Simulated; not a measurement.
# CH₈InNSi: a spread of methods and bases

How do the results and run time of CH₈InNSi respond when the settings are drawn wide?

The runs use an electronic-structure code, Gaussian basis; the settings change from run to run.

## (1) The molecule

The geometry comes from an earlier relaxation with PBE0-D4 in a triple-zeta def2 set; it is a stationary point, not always the lowest conformer. In takes a core potential in def2 sets; no spin-orbit term is included.

SMILES `C[N]([SiH3])[InH2]`, 12 atoms, charge 0, spin multiplicity 1.

Atoms are counted from 1 here; the program's logs count them from 0.

Bond lengths: C1–N2 1.457 Å, C1–H5 1.098 Å, C1–H6 1.094 Å, C1–H7 1.098 Å, N2–Si3 1.718 Å, N2–In4 2.039 Å, Si3–H8 1.487 Å, Si3–H9 1.494 Å, Si3–H10 1.494 Å, In4–H11 1.715 Å, In4–H12 1.707 Å. Angles: N2–C1–H5 111.9°, N2–C1–H6 111.5°, N2–C1–H7 111.9°, H5–C1–H6 107.1°, H5–C1–H7 107.2°, H6–C1–H7 107.1°, C1–N2–Si3 116.6°, C1–N2–In4 120.2°, Si3–N2–In4 123.3°, N2–Si3–H8 108.2°, N2–Si3–H9 112.0°, N2–Si3–H10 112.0°, H8–Si3–H9 109.1°, H8–Si3–H10 109.1°, H9–Si3–H10 106.3°, N2–In4–H11 111.2°, N2–In4–H12 116.5°, H11–In4–H12 132.3°.

## (2) r2SCAN/def2-mTZVP

Set apart from the defaults: charge -1, multiplicity 2, atoms shaken by 0.08 Å, the search for lower states set to light.

in.yaml reads:

```yaml
crystal:
  periodic: [false, false, false]
  atoms:
    - {symbol: C, position_ang: [-0.162623, 1.251705, -0.600280]}
    - {symbol: N, position_ang: [-0.019069, 0.091125, -0.082928]}
    - {symbol: Si, position_ang: [0.807329, -0.224998, 1.340172]}
    - {symbol: In, position_ang: [-1.009002, -1.541533, -1.186972]}
    - {symbol: H, position_ang: [0.624429, 1.798337, -0.661786]}
    - {symbol: H, position_ang: [-0.629306, 1.295967, -1.353094]}
    - {symbol: H, position_ang: [-0.800592, 2.123537, 0.166174]}
    - {symbol: H, position_ang: [0.917351, -1.543261, 1.704815]}
    - {symbol: H, position_ang: [0.327493, 0.664633, 2.418311]}
    - {symbol: H, position_ang: [2.340374, 0.514057, 1.248228]}
    - {symbol: H, position_ang: [-1.808067, -1.199614, -2.492879]}
    - {symbol: H, position_ang: [-0.655966, -3.035087, -0.452413]}
basis:
  gaussian: {orbitals: def2-mTZVP}
total_charge: -1
magnetization: {spin_polarized: true, initial_magnetization: 1}
hamiltonian: {xc: {name: r2SCAN}}
scf: {lower_state_search: light}
output: {forces: true}
```

Run with:

```console
> dft run in.yaml --threads 4 --pin off --events-out ev --progress --plain --max-ram 10444MiB
```

What it wrote, shortened:

```text
Functional definition: r2SCAN
  name "r2SCAN"
  cite "Furness, Kaplan, Ning, Perdew & Sun, J. Phys. Chem. Lett. 11, 8208 (2020) doi:10.1021/acs.jpclett.0c02405"
  cite "Furness, Kaplan, Ning, Perdew & Sun, J. Phys. Chem. Lett. 11, 9248 (2020) doi:10.1021/acs.jpclett.0c03077"
  parent r2scan
[...]
1252 factors; their error is unknown
[...]
mean field -15705.91029262 eV, -577.1815574054 hartree, gradient 8.7e-5 eV, S^2 0.755617; 0 other end points of the search recorded, 0 dependent functions left out
[...]
reference -15705.91032401 eV, -577.1815585590 hartree; 29, 28 occupied and 91, 92 virtual orbitals, 1252 factors
Total energy: -15705.91032401 eV, -577.1815585590 hartree
Atom 0 at    -0.162623     1.251705    -0.600280 Å, force    -0.486110     4.460837    10.066634 eV/Å
Atom 1 at    -0.019069     0.091125    -0.082928 Å, force     0.178833    -7.680341     2.055833 eV/Å
Atom 2 at     0.807329    -0.224998     1.340172 Å, force     1.984468     4.017302    -1.027131 eV/Å
Atom 3 at    -1.009002    -1.541533    -1.186972 Å, force     1.162707    -0.517663     2.201637 eV/Å
Atom 4 at     0.624429     1.798337    -0.661786 Å, force     5.894533     3.591479    -0.822752 eV/Å
Atom 5 at    -0.629306     1.295967    -1.353094 Å, force    -6.687197     0.668406   -10.819001 eV/Å
Atom 6 at    -0.800592     2.123537     0.166174 Å, force     0.572494    -1.449656    -1.217462 eV/Å
Atom 7 at     0.917351    -1.543261     1.704815 Å, force     0.155768    -2.463972     0.654414 eV/Å
Atom 8 at     0.327493     0.664633     2.418311 Å, force    -0.411959    -0.049584     0.632088 eV/Å
Atom 9 at     2.340374     0.514057     1.248228 Å, force    -1.367195    -1.106984     0.109825 eV/Å
Atom 10 at    -1.808067    -1.199614    -2.492879 Å, force    -1.157612     0.827391    -2.052493 eV/Å
Atom 11 at    -0.655966    -3.035087    -0.452413 Å, force     0.161271    -0.297215     0.218405 eV/Å
Dipole moment:     0.049741     0.020639    -0.046852 e Å
```

Run time: 8 s. Hardware: 4 threads of Arm Neoverse V1, shared host.

Largest force 12.736 eV/Å, ⟨S²⟩ 0.756.

## (3) BLYP/def2-TZVPP

Set apart from the defaults: D3(BJ) dispersion.

in.yaml reads:

```yaml
crystal:
  periodic: [false, false, false]
  atoms:
    - {symbol: C, position_ang: [-0.229467, 1.356802, -0.589463]}
    - {symbol: N, position_ang: [-0.051495, 0.004253, -0.079025]}
    - {symbol: Si, position_ang: [0.876322, -0.158650, 1.357760]}
    - {symbol: In, position_ang: [-0.883038, -1.578727, -1.058734]}
    - {symbol: H, position_ang: [0.730563, 1.833763, -0.827805]}
    - {symbol: H, position_ang: [-0.827567, 1.363960, -1.505347]}
    - {symbol: H, position_ang: [-0.741880, 2.003548, 0.135172]}
    - {symbol: H, position_ang: [0.939232, -1.602243, 1.709351]}
    - {symbol: H, position_ang: [0.278368, 0.597522, 2.499625]}
    - {symbol: H, position_ang: [2.265713, 0.365198, 1.189364]}
    - {symbol: H, position_ang: [-1.739383, -1.064019, -2.452621]}
    - {symbol: H, position_ang: [-0.617368, -3.121397, -0.378276]}
basis:
  gaussian: {orbitals: def2-TZVPP}
hamiltonian: {xc: {name: BLYP}, dispersion: d3bj}
```

Launched as before.

What it wrote:

```text
Functional definition: BLYP
  name "BLYP"
  cite "Becke, Phys. Rev. A 38, 3098 (1988) doi:10.1103/PhysRevA.38.3098"
  cite "Lee, Yang & Parr, Phys. Rev. B 37, 785 (1988) doi:10.1103/PhysRevB.37.785"
  parameter beta = 0.0042
  parameter a = 0.04918
  parameter b = 0.132
  parameter c = 0.2533
  parameter d = 0.349
  exchange = b88_x(beta = beta)
  correlation = lyp_c(a = a, b = b, c = c, d = d)
1483 factors; their error is unknown
mean field evaluation 1: about -15690.6807 eV, gradient 8.7e1 eV
mean field evaluation 2: about -15572.8138 eV, gradient 2.0e2 eV
mean field evaluation 4: about -15706.4604 eV, gradient 2.1e1 eV
mean field evaluation 8: about -15707.3090 eV, gradient 1.0e-1 eV
mean field evaluation 16: about -15707.2749 eV, gradient 3.8e-4 eV
mean field -15707.27488433 eV, -577.2317052258 hartree, gradient 4.4e-5 eV, S^2 0.000000; 0 other end points of the search recorded, 0 dependent functions left out
reference -15707.27533171 eV, -577.2317216666 hartree; 28, 28 occupied and 238, 238 virtual orbitals, 1483 factors
Total energy: -15707.86727428 eV, -577.2534751550 hartree
```

Run time: 3.3 s. Hardware: 4 threads of Arm Neoverse V1, shared host.

## (4) CAM-B3LYP/def2-mTZVP

Set apart from the defaults: charge +1, multiplicity 2, restricted open-shell orbitals, D4 dispersion, relativity set to none, the search for lower states set to light.

Changes to in.yaml since step 3:

```diff
@@ -16,3 +16,7 @@
 basis:
-  gaussian: {orbitals: def2-TZVPP}
-hamiltonian: {xc: {name: BLYP}, dispersion: d3bj}
+  gaussian: {orbitals: def2-mTZVP}
+total_charge: 1
+magnetization: {spin_polarized: false, initial_magnetization: 1}
+hamiltonian: {xc: {name: CAM-B3LYP}, dispersion: d4, pseudopotentials: {relativity: none}}
+scf: {lower_state_search: light}
+output: {forces: true}
```

The command is unchanged.

What it wrote, shortened:

```text
Functional definition: CAM-B3LYP
  name "CAM-B3LYP"
  cite "Yanai, Tew & Handy, Chem. Phys. Lett. 393, 51 (2004) doi:10.1016/j.cplett.2004.06.011"
  cite "Iikura, Tsuneda, Yanai & Hirao, J. Chem. Phys. 115, 3540 (2001) doi:10.1063/1.1383587"
  cite "Becke, Phys. Rev. A 38, 3098 (1988) doi:10.1103/PhysRevA.38.3098"
  cite "Lee, Yang & Parr, Phys. Rev. B 37, 785 (1988) doi:10.1103/PhysRevB.37.785"
  cite "Vosko, Wilk & Nusair, Can. J. Phys. 58, 1200 (1980) doi:10.1139/p80-159"
[...]
  # Exact exchange under (alpha + beta erf(omega r))/r, Becke's under what is left of 1/r.
[...]
1242 factors; integrals over basis functions are off by at most 9.3e-4 eV
406 factors; integrals over basis functions are off by at most 8.8e-6 eV
[...]
mean field -15698.96709206 eV, -576.9263994912 hartree, gradient 3.2e-5 eV, S^2 0.750000; 2 other end points of the search recorded, 0 dependent functions left out
[...]
Atom 2 at     0.876322    -0.158650     1.357760 Å, force     1.888298    -0.661168     2.980857 eV/Å
Atom 3 at    -0.883038    -1.578727    -1.058734 Å, force    -1.438179    -2.537933    -1.730468 eV/Å
Atom 4 at     0.730563     1.833763    -0.827805 Å, force     0.051899    -0.135264     0.260504 eV/Å
Atom 5 at    -0.827567     1.363960    -1.505347 Å, force     0.102901    -0.062869     0.172376 eV/Å
Atom 6 at    -0.741880     2.003548     0.135172 Å, force     0.191726    -0.152547     0.168798 eV/Å
Atom 7 at     0.939232    -1.602243     1.709351 Å, force    -0.143594     0.292847    -0.269897 eV/Å
Atom 8 at     0.278368     0.597522     2.499625 Å, force    -0.207584    -0.022354    -0.514663 eV/Å
Atom 9 at     2.265713     0.365198     1.189364 Å, force    -0.392984    -0.001170    -0.391703 eV/Å
Atom 10 at    -1.739383    -1.064019    -2.452621 Å, force     0.176811     0.168822     0.238411 eV/Å
Atom 11 at    -0.617368    -3.121397    -0.378276 Å, force     0.108880     0.301239     0.111684 eV/Å
Dipole moment:     0.228290     0.712069     0.220450 e Å
```

Wall time 9.5 s (4 threads of Arm Neoverse V1, shared host); peak memory 0.56 GiB.

Largest force 3.590 eV/Å.

## (5) revPBE0/STO-3G

Set apart from the defaults: a grid of angular degree 47, D3(BJ) dispersion.

Changes to in.yaml since step 4:

```diff
@@ -16,7 +16,3 @@
 basis:
-  gaussian: {orbitals: def2-mTZVP}
-total_charge: 1
-magnetization: {spin_polarized: false, initial_magnetization: 1}
-hamiltonian: {xc: {name: CAM-B3LYP}, dispersion: d4, pseudopotentials: {relativity: none}}
-scf: {lower_state_search: light}
-output: {forces: true}
+  gaussian: {orbitals: STO-3G, final_grid: {core_spheres: 20, valence_spheres: 16, degree: 47}}
+hamiltonian: {xc: {name: revPBE0}, dispersion: d3bj}
```

The command is unchanged.

What it wrote:

```text
Functional definition: revPBE0
  name "revPBE0"
  cite "Zhang & Yang, Phys. Rev. Lett. 80, 890 (1998) doi:10.1103/PhysRevLett.80.890"
  cite "Adamo & Barone, J. Chem. Phys. 110, 6158 (1999) doi:10.1063/1.478522"
  cite "Perdew, Burke & Ernzerhof, Phys. Rev. Lett. 77, 3865 (1996) doi:10.1103/PhysRevLett.77.3865"
  parameter a = 0.25
  parameter kappa = 1.245
  parameter beta = 0.06672455060314922
  exchange = (1 - a)*pbe_x(kappa = kappa, mu = beta*pi^2/3) + a*exact_x
  correlation = pbe_c(beta = beta)
716 factors; integrals over basis functions are off by at most 5.1e-5 eV
mean field evaluation 1: about -165098.3996 eV, gradient 2.6e1 eV
mean field evaluation 2: about -165093.7542 eV, gradient 5.0e1 eV
mean field evaluation 4: about -165100.7880 eV, gradient 8.5e-1 eV
mean field evaluation 8: about -165100.7147 eV, gradient 1.2e-2 eV
mean field -165100.71467632 eV, -6067.3393550711 hartree, gradient 7.6e-6 eV, S^2 0.000000; 0 other end points of the search recorded, 0 dependent functions left out
reference -165100.71470444 eV, -6067.3393561044 hartree; 42, 42 occupied and 12, 12 virtual orbitals, 716 factors
Total energy: -165101.28053694 eV, -6067.3601500653 hartree
```

Wall time 1.2 s (4 threads of Arm Neoverse V1, shared host).

## (6) revPBE/STO-3G

Options: a grid of angular degree 23, D4 dispersion, relativity set to scalar.

Changes to in.yaml since step 5:

```diff
@@ -16,3 +16,3 @@
 basis:
-  gaussian: {orbitals: STO-3G, final_grid: {core_spheres: 20, valence_spheres: 16, degree: 47}}
-hamiltonian: {xc: {name: revPBE0}, dispersion: d3bj}
+  gaussian: {orbitals: STO-3G, final_grid: {core_spheres: 8, valence_spheres: 7, degree: 23}}
+hamiltonian: {xc: {name: revPBE}, dispersion: d4, pseudopotentials: {relativity: scalar}}
```

The command is unchanged.

What it wrote:

```text
Functional definition: revPBE
  name "revPBE"
  cite "Zhang & Yang, Phys. Rev. Lett. 80, 890 (1998) doi:10.1103/PhysRevLett.80.890"
  cite "Perdew, Burke & Ernzerhof, Phys. Rev. Lett. 77, 3865 (1996) doi:10.1103/PhysRevLett.77.3865"
  parameter kappa = 1.245
  parameter beta = 0.06672455060314922
  exchange = pbe_x(kappa = kappa, mu = beta*pi^2/3)
  correlation = pbe_c(beta = beta)
716 factors; integrals over basis functions are off by at most 5.1e-5 eV
mean field evaluation 1: about -167719.3239 eV, gradient 3.7e1 eV
mean field evaluation 2: about -167694.4659 eV, gradient 9.0e1 eV
mean field evaluation 4: about -167724.1212 eV, gradient 2.0e0 eV
mean field evaluation 8: about -167724.0292 eV, gradient 1.0e-1 eV
mean field evaluation 16: about -167724.0292 eV, gradient 5.3e-6 eV
mean field -167724.02918821 eV, -6163.7443852363 hartree, gradient 5.3e-6 eV, S^2 0.000000; 0 other end points of the search recorded, 0 dependent functions left out
reference -167724.02921312 eV, -6163.7443861520 hartree; 42, 42 occupied and 12, 12 virtual orbitals, 716 factors
Total energy: -167724.81735983 eV, -6163.7733500094 hartree
Relativity: scalar
```

It took 0.55 s on 4 threads of Arm Neoverse V1, shared host.

[end of part 1 of 2]
